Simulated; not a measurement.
**CdIn2O4 (Fd-3m): projected density of states**

The task is a projected density of states, for CdIn2O4 (Fd-3m).

Computed with the Python package of the program. Level of theory: DFT PBE, plane waves, PAW.

### Step 1. The system

It takes space group Fd-3m (No. 227, cubic). Conventional cell: a = 9.166 Å, b = 9.166 Å, c = 9.166 Å, α = 90.00°, β = 90.00°, γ = 90.00°. Around Cd (site symmetry -43m) lie 4 O at 2.14 Å. In (site symmetry -3m) is surrounded by 6 O at 2.20 Å. O (site symmetry 3m) is surrounded by 1 Cd at 2.14 Å and 3 In at 2.20 Å.

The script holds or builds the structure itself.

### Step 2. The script

File pdos.py:

```python
'''Which atoms and shells make the states of CdIn2O4.'''

import dft as az
import numpy as np


def main() -> None:
    lattice = az.Lattice.of(
        (0.0, 4.583, 4.583),
        (4.583, 0.0, 4.583),
        (4.583, 4.583, 0.0),
    )
    sites = [
        ('Cd', (0.0, 0.0, 0.0)),
        ('Cd', (0.25, 0.25, 0.25)),
        ('In', (0.625, 0.625, 0.625)),
        ('In', (0.125, 0.625, 0.625)),
        ('In', (0.625, 0.625, 0.125)),
        ('In', (0.625, 0.125, 0.625)),
        ('O', (0.865, 0.865, 0.865)),
        ('O', (0.845, 0.385, 0.385)),
        ('O', (0.865, 0.865, 0.405)),
        ('O', (0.385, 0.845, 0.385)),
        ('O', (0.405, 0.865, 0.865)),
        ('O', (0.385, 0.385, 0.385)),
        ('O', (0.865, 0.405, 0.865)),
        ('O', (0.385, 0.385, 0.845)),
    ]
    crystal = az.Crystal(lattice=lattice)
    for symbol, position in sites:
        crystal = crystal.atom(symbol, position)

    calculation = (
        crystal.calculation()
        .occupations('fixed')  # whole-number filling, right only where there is a gap
        .kpoints(4, 4, 4, center='gamma')  # sampling of the Brillouin zone
        .basis(550)
        .scf(extra_bands=34)
        .density_of_states(projected=True, method='smearing', broadening_width=0.15, energy_step=0.1)  # states per eV and cell
    )
    history = []
    done = calculation.session().plan().execute(on_event=lambda event: history.append(event['data']['dr2_ev']) if event['event'] == 'scf_iter' else None)
    summary = done.report
    print('density residual by iteration (eV):', ' '.join(f'{value:.1e}' for value in history[:40]))

    dos = done.density_of_states()
    energy = np.asarray(dos.energies_ev) - dos.fermi_ev
    curves = {}
    for site in done.projected_density_of_states().sites:
        for shell in site.shells:
            weight = sum(np.sum(curve.g_bin_mean_per_ev, axis=0) for curve in shell.curves)
            name = f'{site.species} {shell.label}'
            curves[name] = curves.get(name, 0) + weight

    print('E-EF   ' + ' '.join(f'{name:>8s}' for name in curves))
    for e in np.arange(-8, 6 + 0.1, 1.0):
        print(f'{e:5.1f}  ' + ' '.join(f'{np.interp(e, energy, g):8.3f}' for g in curves.values()))


if __name__ == '__main__':
    main()
```

### Step 3. The calls as engine input

The package turns the script's settings into the engine's input:

```yaml
crystal:
  lattice:
    - [0.0, 4.583, 4.583]
    - [4.583, 0.0, 4.583]
    - [4.583, 4.583, 0.0]
  atoms:
    - { symbol: Cd, position: [0.0, 0.0, 0.0] }
    - { symbol: Cd, position: [0.25, 0.25, 0.25] }
    - { symbol: In, position: [0.625, 0.625, 0.625] }
    - { symbol: In, position: [0.125, 0.625, 0.625] }
    - { symbol: In, position: [0.625, 0.625, 0.125] }
    - { symbol: In, position: [0.625, 0.125, 0.625] }
    - { symbol: O, position: [0.865, 0.865, 0.865] }
    - { symbol: O, position: [0.845, 0.385, 0.385] }
    - { symbol: O, position: [0.865, 0.865, 0.405] }
    - { symbol: O, position: [0.385, 0.845, 0.385] }
    - { symbol: O, position: [0.405, 0.865, 0.865] }
    - { symbol: O, position: [0.385, 0.385, 0.385] }
    - { symbol: O, position: [0.865, 0.405, 0.865] }
    - { symbol: O, position: [0.385, 0.385, 0.845] }
basis:
  ecutwfc: 550.0
kpoints:
  mp_grid:
    grid: [4, 4, 4]
    shift: [0.0, 0.0, 0.0]
scf:
  n_extra_bands: 34
  occupations:
    method: fixed
output:
  dos:
    de: 0.1
    method:
      smearing:
        sigma: 0.15
    projected: true
```

### Step 4. The run

On the command line:

```bash
$ python pdos.py
```

Log:

```text
density residual by iteration (eV): 1.5e-03 1.7e-04 5.1e-05 1.3e-06 2.7e-07 1.2e-08
E-EF      Cd 4S    Cd 5S    Cd 4P    Cd 4D    In 5S    In 5P    In 4D     O 2S     O 2P
 -8.0     0.000    0.000    0.000    0.000    0.000    0.000    0.000    0.000    0.000
 -7.0     0.000    0.000    0.000    0.000    0.000    0.000    0.000    0.000    0.000
 -6.0     0.000    0.021    0.001   21.995    0.419    0.443    0.129    0.126    3.653
 -5.0     0.000    0.029    0.000    0.003    0.046    0.003    0.007    0.007    0.157
 -4.0     0.001    0.327    0.002    1.280    1.803    0.259    0.095    0.365    5.073
 -3.0     0.002    0.354    0.005    0.626    0.097    1.822    0.110    0.181    7.360
 -2.0     0.000    0.039    0.006    0.456    0.065    1.011    0.061    0.119    9.151
 -1.0     0.000    0.064    0.006    0.451    0.015    0.395    0.174    0.067    9.599
  0.0     0.000    0.000    0.002    0.425    0.003    0.021    0.252    0.001    8.859
  1.0     0.000    0.031    0.000    0.000    0.032    0.000    0.000    0.025    0.001
  2.0     0.000    0.018    0.000    0.000    0.019    0.006    0.000    0.016    0.019
  3.0     0.000    0.001    0.000    0.000    0.001    0.001    0.000    0.001    0.001
  4.0     0.000    0.355    0.001    0.005    0.415    0.364    0.003    0.343    0.679
  5.0     0.000    0.453    0.002    0.007    0.831    0.754    0.004    0.493    1.186
  6.0     0.000    0.578    0.001    0.010    1.825    0.467    0.003    0.218    1.197
```

Run time: 17 s. Hardware: 1 thread of Arm Neoverse V2, shared host; peak memory 0.65 GiB.

Lines on the test bed's own set-up are left out of the output.

### Step 5. Size and end state of the run

The report of the run holds:

```
                                                                  item         value
                                                     SCF cycles in all             6
                                                       k-points solved             8
                                                           plane waves          5673
                                                                 bands           104
                                                     valence electrons           140
                                                      free energy (eV)  -43439.84554
                                                      Fermi level (eV)         8.727
lowest empty less highest filled level on the mesh, by band count (eV)         1.075
```

### Step 6. The density of states that the run wrote

From dos.tsv among the run's results, states per cell in windows of 2 eV from the Fermi level (on a coarse mesh the curve is spiky, and it ends where the bands solved end):

```
from  to  states
 -10  -8    0.00
  -8  -6    5.44
  -6  -4   19.78
  -4  -2   15.31
  -2   0   26.02
   0   2    1.48
   2   4    1.49
   4   6    4.87
   6   8    8.90
```

### Step 7. What came out

| quantity | value |
| --- | --- |
| free energy | -43439.8455 eV (-3102.8461 eV/atom) |
| gap on the mesh | 1.08 eV |

What this shows: On the mesh the gap is 1.08 eV; the true edges may lie between its points. Semilocal functionals usually give gaps below the measured ones. Caveats:
- With fixed filling the reported Fermi level is the top filled level among the k-points of the SCF.
- The crystal has a gap of about 1.08 eV on the mesh; any density of states at or just above the Fermi level is the tail of the broadening.
- No functional is typed, so the default, PBE, holds.
- Curves are summed over the cell's atoms. Only shells that the potentials hold have channels, so projections don't add up to the total, least of all where a shell is missing (p of most metals); heights and places of peaks move with the mesh.
- The density of states is complete only as far up as bands were computed.
